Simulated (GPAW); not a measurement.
Set up this calculation in GPAW 26.7.0, as an ASE script.

- Task: relaxation of cell and atoms
- Functional: PBEsol
- Potentials or basis: PAW data sets generated in the run's folder for this functional
- Cutoff: 600 eV
- Basis: pw
- k mesh: 8 × 8 × 4
- Occupations: fermi-dirac, width 0.05 eV
- Spin: no spin polarisation
- Target pressure: 30 GPa
- Maxiter: 150
- Optimizer: BFGS
- Fmax: 0.02 eV/Å
- Max steps: 60
- Target pressure: 30 GPa
- Convergence: density=1e-05 forces=0.0001

Crystal: MoPd.

```
CELL_PARAMETERS angstrom
2.79390 0.00000 0.00000
-1.39695 2.41958 0.00000
0.00000 0.00000 4.56637
ATOMIC_POSITIONS crystal
Pd 0.33333 0.66667 0.00000
Mo 0.66667 0.33333 0.50000
```

The cell comes from a database or a generator and needn't be the stable form of this composition.

The input as run:

run.py

```python
from ase import Atoms
from ase.filters import FrechetCellFilter
from ase.io import write
from ase.optimize import BFGS
from ase.units import GPa
from gpaw import GPAW, PW, setup_paths

setup_paths.insert(0, '.')

atoms = Atoms(['Pd', 'Mo'],
              cell=[[2.7938960766, 0.0, 0.0],
                    [-1.3969480383, 2.4195849779, 0.0],
                    [0.0, 0.0, 4.566371]],
              scaled_positions=[[0.3333333333, 0.6666666667, 0.0],
                                [0.6666666667, 0.3333333333, 0.5]],
              pbc=True)

calc = GPAW(mode=PW(600),
            xc='PBEsol',
            kpts={'size': (8, 8, 4), 'gamma': True},
            occupations={'name': 'fermi-dirac', 'width': 0.05},
            nbands=28,
            convergence={'density': 1e-05, 'forces': 0.0001},
            maxiter=150,
            txt='gpaw.txt')
atoms.calc = calc
opt = BFGS(FrechetCellFilter(atoms, scalar_pressure=30 * GPa), trajectory='relax.traj', logfile='-')
done = opt.run(fmax=0.02, steps=60)
calc.write('gs.gpw')
write('result.traj', atoms)
print('Converged:', done)
print('Cell:', atoms.cell.cellpar().round(4))
print('Volume:', round(atoms.get_volume(), 4))
print(atoms.get_scaled_positions().round(5))
```

Potentials or basis: PAW data sets generated in the run's folder for this functional, pw.

Command:

```sh
$ gpaw-setup -f PBEsol Mo Pd
$ OMP_NUM_THREADS=1 python run.py
```

It gave:

- Relaxed volume: 13.41 Å³/atom
- Relaxed cell: a = 2.653 Å, b = 2.653 Å, c = 4.400 Å, α = 90.00°, β = 90.00°, γ = 120.00°
- Space group after relaxing (to 0.05 Å): P-6m2 (No. 187)
- Energy change on relaxing (the enthalpy is what falls): +90.7 meV/atom
- Ionic steps: 6
- Pressure after relaxing: 30.0 GPa
- Band gap on the k mesh: none (metal or under the smearing width)

Caveat: the real-space grid changes only in steps as the cell moves.

Wall time 93 s on 1 thread of Arm Neoverse V1, on a shared host, peak memory 0.25 GiB.
